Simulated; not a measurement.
# B₂ClH₃OS: single points with varied inputs, part 2 of 2

Gaussian basis; the settings change from run to run. The steps go on from the part before.

## 7. PBE0/6-31G

This run has unrestricted orbitals, atoms shaken by 0.03 Å, density fitting with def2-universal-jkfit, a point charge of 1.00 e beside it, D3(BJ) with three-body dispersion.

Input file in.yaml:

```yaml
crystal:
  periodic: [false, false, false]
  atoms:
    - {symbol: B, position_ang: [-0.648556, 0.027101, 1.716314]}
    - {symbol: S, position_ang: [-1.018090, 0.086925, -0.087547]}
    - {symbol: B, position_ang: [0.601939, -0.046231, -0.957633]}
    - {symbol: O, position_ang: [0.576062, -0.033147, -2.353055]}
    - {symbol: Cl, position_ang: [2.129134, -0.073228, -0.141052]}
    - {symbol: H, position_ang: [0.434700, -0.027200, 2.017612]}
    - {symbol: H, position_ang: [-1.692133, 0.153561, 2.350325]}
    - {symbol: H, position_ang: [-0.326746, 0.006142, -2.728652]}
basis:
  gaussian: {orbitals: 6-31G, fitting: {mean_field: def2-universal-jkfit}, point_charges: [{charge: 1.00, position_ang: [5.710, -0.217, -0.621]}]}
magnetization: {spin_polarized: true, initial_magnetization: 0}
hamiltonian: {xc: {name: PBE0}, dispersion: d3bjatm}
output: {forces: true}
```

Launch:

```
dft run in.yaml --threads 2 --pin off --events-out ev --progress --plain --max-ram 4352MiB
```

What it wrote:

```text
Functional definition: PBE0
  name "PBE0"
  cite "Adamo & Barone, J. Chem. Phys. 110, 6158 (1999) doi:10.1063/1.478522"
  cite "Perdew, Burke & Ernzerhof, Phys. Rev. Lett. 77, 3865 (1996) doi:10.1103/PhysRevLett.77.3865"
  parent pbe
  parameter a = 0.25
  parameter kappa = 0.804
  parameter beta = 0.06672455060314922
  exchange = (1 - a)*pbe_x(kappa = kappa, mu = beta*pi^2/3) + a*exact_x
  correlation = pbe_c(beta = beta)
537 factors; integrals over basis functions are off by at most 5.4e-2 eV
mean field evaluation 1: about -26791.4422 eV, gradient 2.9e1 eV
mean field evaluation 2: about -26784.4549 eV, gradient 5.2e1 eV
mean field evaluation 4: about -26794.6665 eV, gradient 1.4e0 eV
mean field evaluation 8: about -26794.6770 eV, gradient 1.5e-2 eV
mean field -26794.67696630 eV, -984.6862164272 hartree, gradient 4.1e-5 eV, S^2 0.000000; 0 other end points of the search recorded, 0 dependent functions left out
the calculation of the forces begins
reference -26794.67698750 eV, -984.6862172063 hartree; 27, 27 occupied and 32, 32 virtual orbitals, 537 factors
Total energy: -26794.85478476 eV, -984.6927511350 hartree
Atom 0 at    -0.648556     0.027101     1.716314 Å, force    -2.925215     0.536273    -0.671499 eV/Å
Atom 1 at    -1.018090     0.086925    -0.087547 Å, force     0.075854    -0.173166     0.272024 eV/Å
Atom 2 at     0.601939    -0.046231    -0.957633 Å, force    -1.887904     0.328874    -2.238484 eV/Å
Atom 3 at     0.576062    -0.033147    -2.353055 Å, force     0.071198    -0.111666     1.471721 eV/Å
Atom 4 at     2.129134    -0.073228    -0.141052 Å, force     1.951921    -0.133337     0.595421 eV/Å
Atom 5 at     0.434700    -0.027200     2.017612 Å, force     1.587722    -0.206993     0.884069 eV/Å
Atom 6 at    -1.692133     0.153561     2.350325 Å, force     1.078776    -0.232792    -0.115239 eV/Å
Atom 7 at    -0.326746     0.006142    -2.728652 Å, force     0.249722    -0.015912    -0.189753 eV/Å
Dipole moment:    -0.668139    -0.001522    -0.001059 e Å
```

Run time: 1.2 s. Hardware: 2 threads of Intel Xeon Platinum 8488C, shared host.

Largest force 3.049 eV/Å, dipole 3.21 D, ⟨S²⟩ 0.000.

## 8. wB97/def2-mTZVPP

Options: charge +1, multiplicity 2, atoms shaken by 0.08 Å.

Input file in.yaml:

```yaml
crystal:
  periodic: [false, false, false]
  atoms:
    - {symbol: B, position_ang: [-0.761174, 0.056124, 1.635519]}
    - {symbol: S, position_ang: [-1.180090, 0.160326, -0.093454]}
    - {symbol: B, position_ang: [0.661407, -0.144801, -0.934216]}
    - {symbol: O, position_ang: [0.590079, -0.086008, -2.247757]}
    - {symbol: Cl, position_ang: [2.124260, 0.022285, -0.278628]}
    - {symbol: H, position_ang: [0.392250, 0.044738, 2.065545]}
    - {symbol: H, position_ang: [-1.701004, 0.250782, 2.353600]}
    - {symbol: H, position_ang: [-0.250779, 0.069499, -2.547328]}
basis:
  gaussian: {orbitals: def2-mTZVPP}
total_charge: 1
magnetization: {spin_polarized: true, initial_magnetization: 1}
hamiltonian: {xc: {name: wB97}}
```

Same command.

What it wrote:

```text
Functional definition: wB97
  name "wB97"
  cite "Chai & Head-Gordon, J. Chem. Phys. 128, 084106 (2008) doi:10.1063/1.2834918"
  cite "Becke, J. Chem. Phys. 107, 8554 (1997) doi:10.1063/1.475007"
  parameter omega = 0.4/bohr
  parameter cx1 = 1.13116
  parameter cx2 = -2.74915
  parameter cx3 = 12.0900
  parameter cx4 = -5.71642
  parameter css1 = -2.55352
  parameter css2 = 11.8926
  parameter css3 = -26.9452
  parameter css4 = 17.0927
  parameter cos1 = 3.99051
  parameter cos2 = -17.0066
  parameter cos3 = 1.07292
  parameter cos4 = 8.88211
  # The coefficients of nought are those of the uniform gas.
  exchange = spin_sum(e_x_unif_sr(omega)*poly(b97_u_x, 1, cx1, cx2, cx3, cx4)) + exact_x_lr(omega)
  correlation = spin_sum(e_c_pw_same_spin*poly(b97_u_same, 1, css1, css2, css3, css4))
      + integral(e_c_pw_opposite_spin*poly(b97_u_opposite, 1, cos1, cos2, cos3, cos4))
1183 factors; their error is unknown
431 factors; integrals over basis functions are off by at most 1.6e-5 eV
mean field evaluation 1: about -26791.7162 eV, gradient 4.6e1 eV
mean field evaluation 2: about -26782.7812 eV, gradient 6.5e1 eV
mean field evaluation 4: about -26799.0269 eV, gradient 2.1e0 eV
mean field evaluation 8: about -26799.2891 eV, gradient 6.8e-1 eV
mean field evaluation 16: about -26799.5360 eV, gradient 2.9e-3 eV
mean field -26799.53599935 eV, -984.8647825983 hartree, gradient 2.3e-5 eV, S^2 0.755890; 2 other end points of the search recorded, 0 dependent functions left out
reference -26799.53598922 eV, -984.8647822258 hartree; 27, 26 occupied and 104, 105 virtual orbitals, 1183 factors
Total energy: -26799.53598922 eV, -984.8647822258 hartree
```

Run time: 17 s. Hardware: 2 threads of Intel Xeon Platinum 8488C, shared host; peak memory 0.53 GiB.

⟨S²⟩ 0.756.

## 9. PBE0-DH/cc-pVDZ

Input file in.yaml:

```yaml
crystal:
  periodic: [false, false, false]
  atoms:
    - {symbol: B, position_ang: [-0.692378, 0.046878, 1.667940]}
    - {symbol: S, position_ang: [-1.023947, 0.057740, -0.080391]}
    - {symbol: B, position_ang: [0.593690, -0.049385, -0.954877]}
    - {symbol: O, position_ang: [0.593226, -0.057256, -2.300497]}
    - {symbol: Cl, position_ang: [2.142790, -0.141201, -0.151491]}
    - {symbol: H, position_ang: [0.415754, -0.020715, 2.088868]}
    - {symbol: H, position_ang: [-1.653838, 0.111612, 2.368170]}
    - {symbol: H, position_ang: [-0.283197, -0.004775, -2.693522]}
basis:
  gaussian: {orbitals: cc-pVDZ}
hamiltonian: {xc: {name: PBE0-DH}}
output: {forces: true}
```

Same command.

What it wrote:

```text
Functional definition: PBE0-DH
  name "PBE0-DH"
  cite "Brémond & Adamo, J. Chem. Phys. 135, 024106 (2011) doi:10.1063/1.3604569"
  cite "Perdew, Burke & Ernzerhof, Phys. Rev. Lett. 77, 3865 (1996) doi:10.1103/PhysRevLett.77.3865"
  parameter a = 1/2
  parameter c = 1/8
  exchange = (1 - a)*pbe_x + a*exact_x
  correlation = (1 - c)*pbe_c + c*(mp2_os + mp2_ss)
908 factors; integrals over basis functions are off by at most 1.2e-3 eV
mean field evaluation 1: about -26791.3975 eV, gradient 3.6e1 eV
mean field evaluation 2: about -26791.7887 eV, gradient 3.6e1 eV
mean field evaluation 4: about -26794.2741 eV, gradient 2.9e0 eV
mean field evaluation 8: about -26794.3055 eV, gradient 2.5e-1 eV
mean field evaluation 16: about -26794.3057 eV, gradient 1.1e-4 eV
mean field -26794.30574869 eV, -984.6725744318 hartree, gradient 6.0e-6 eV, S^2 0.000000; 0 other end points of the search recorded, 0 dependent functions left out
13 core orbitals not correlated: weight in the atoms' cores, before any rotation towards them, 1.000 or more for the frozen orbitals, at most 0.000 for the correlated occupied ones
reference -26794.30576526 eV, -984.6725750407 hartree; 14, 14 occupied and 66, 66 virtual orbitals, 908 factors
second order -20.98199943 eV of doubles, -0.00000000 eV of singles
the calculation of the forces begins
Total energy: -26796.92851519 eV, -984.7689593228 hartree
Atom 0 at    -0.692378     0.046878     1.667940 Å, force     0.017323    -0.000960     0.055408 eV/Å
Atom 1 at    -1.023947     0.057740    -0.080391 Å, force    -0.093617     0.003803    -0.220913 eV/Å
Atom 2 at     0.593690    -0.049385    -0.954877 Å, force    -0.195246     0.014264    -0.147317 eV/Å
Atom 3 at     0.593226    -0.057256    -2.300497 Å, force     0.098004    -0.007435    -0.021525 eV/Å
Atom 4 at     2.142790    -0.141201    -0.151491 Å, force     0.135348    -0.009078     0.043630 eV/Å
Atom 5 at     0.415754    -0.020715     2.088868 Å, force     0.191309    -0.011613     0.075420 eV/Å
Atom 6 at    -1.653838     0.111612     2.368170 Å, force    -0.156680     0.010629     0.113527 eV/Å
Atom 7 at    -0.283197    -0.004775    -2.693522 Å, force     0.003559     0.000391     0.101770 eV/Å
Dipole moment:    -0.281075     0.016269    -0.192824 e Å
```

Run time: 4 s. Hardware: 2 threads of Intel Xeon Platinum 8488C, shared host.

Largest force 0.245 eV/Å, dipole 1.64 D.

## 10. PBE-QIDH/6-31++G**

This run has finite nuclei.

in.yaml, as its differences from that of step 9:

```diff
@@ -12,4 +12,3 @@
 basis:
-  gaussian: {orbitals: cc-pVDZ}
-hamiltonian: {xc: {name: PBE0-DH}}
-output: {forces: true}
+  gaussian: {orbitals: "6-31++G**", nuclear_model: gaussian}
+hamiltonian: {xc: {name: PBE-QIDH}}
```

The command is unchanged.

What it wrote:

```text
Functional definition: PBE-QIDH
  name "PBE-QIDH"
  cite "Brémond, Sancho-García, Pérez-Jiménez & Adamo, J. Chem. Phys. 141, 031101 (2014) doi:10.1063/1.4890314"
  cite "Perdew, Burke & Ernzerhof, Phys. Rev. Lett. 77, 3865 (1996) doi:10.1103/PhysRevLett.77.3865"
  parameter a = 3^(-1/3)
  parameter c = 1/3
  exchange = (1 - a)*pbe_x + a*exact_x
  correlation = (1 - c)*pbe_c + c*(mp2_os + mp2_ss)
1056 factors; integrals over basis functions are off by at most 1.1e-3 eV
mean field evaluation 1: about -26781.0605 eV, gradient 3.9e1 eV
mean field evaluation 2: about -26781.1199 eV, gradient 3.9e1 eV
mean field evaluation 4: about -26784.0620 eV, gradient 3.0e0 eV
mean field evaluation 8: about -26784.0925 eV, gradient 6.2e-2 eV
mean field evaluation 16: about -26784.0925 eV, gradient 3.7e-5 eV
mean field -26784.09251614 eV, -984.2972450582 hartree, gradient 8.0e-6 eV, S^2 0.000000; 0 other end points of the search recorded, 0 dependent functions left out
13 core orbitals not correlated: weight in the atoms' cores, before any rotation towards them, 1.000 or more for the frozen orbitals, at most 0.000 for the correlated occupied ones
reference -26784.09254181 eV, -984.2972460016 hartree; 14, 14 occupied and 94, 94 virtual orbitals, 1056 factors
second order -18.84274688 eV of doubles, -0.00000000 eV of singles
Total energy: -26790.37345744 eV, -984.5280653935 hartree
```

Run time: 2.5 s. Hardware: 2 threads of Intel Xeon Platinum 8488C, shared host.

## 11. All runs side by side

```csv
level,charge,multiplicity,geometry,functions,energy (eV),time
RPBE/def2-TZVPD,-1,2,scaled,233,-26810.163,2.2 min
LC-wPBE/6-31++G**,0,1,relaxed,121,-26800.234,7.5 s
rPW86-PBE/cc-pVDZ,1,2,relaxed,93,-26826.875,22 s
r2SCAN50/def2-TZVPP,0,1,relaxed,219,-26807.714,4.1 s
BHLYP/6-31G*,0,1,shaken,89,-26805.374,3.7 s
PBE0/6-31G,0,1,"shaken, point charge",59,-26794.855,1.2 s
wB97/def2-mTZVPP,1,2,shaken,131,-26799.536,17 s
PBE0-DH/cc-pVDZ,0,1,relaxed,93,-26796.929,4 s
PBE-QIDH/6-31++G**,0,1,relaxed,121,-26790.373,2.5 s
```

## 12. Summary of results

This closing draws on all 2 parts.

| quantity | value |
| --- | --- |
| runs | 9 |
| quickest | PBE0/6-31G, 1.2 s |
| slowest | RPBE/def2-TZVPD, 2.2 min |
| spread of total energies, same state and geometry | 17.3 eV |
| dipole, same state and geometry | 1.59 to 1.64 D |

What this shows: RPBE/def2-TZVPD took 110 times as long as PBE0/6-31G. The jobs differ in tasks and options as well as level. The totals spread over 17 eV; they can't be compared across methods or bases. At the PBE0-D4/def2-TZVP geometry and in the same state, runs without warnings or point charges leave forces up to 0.25 eV/Å (PBE0-DH/cc-pVDZ).
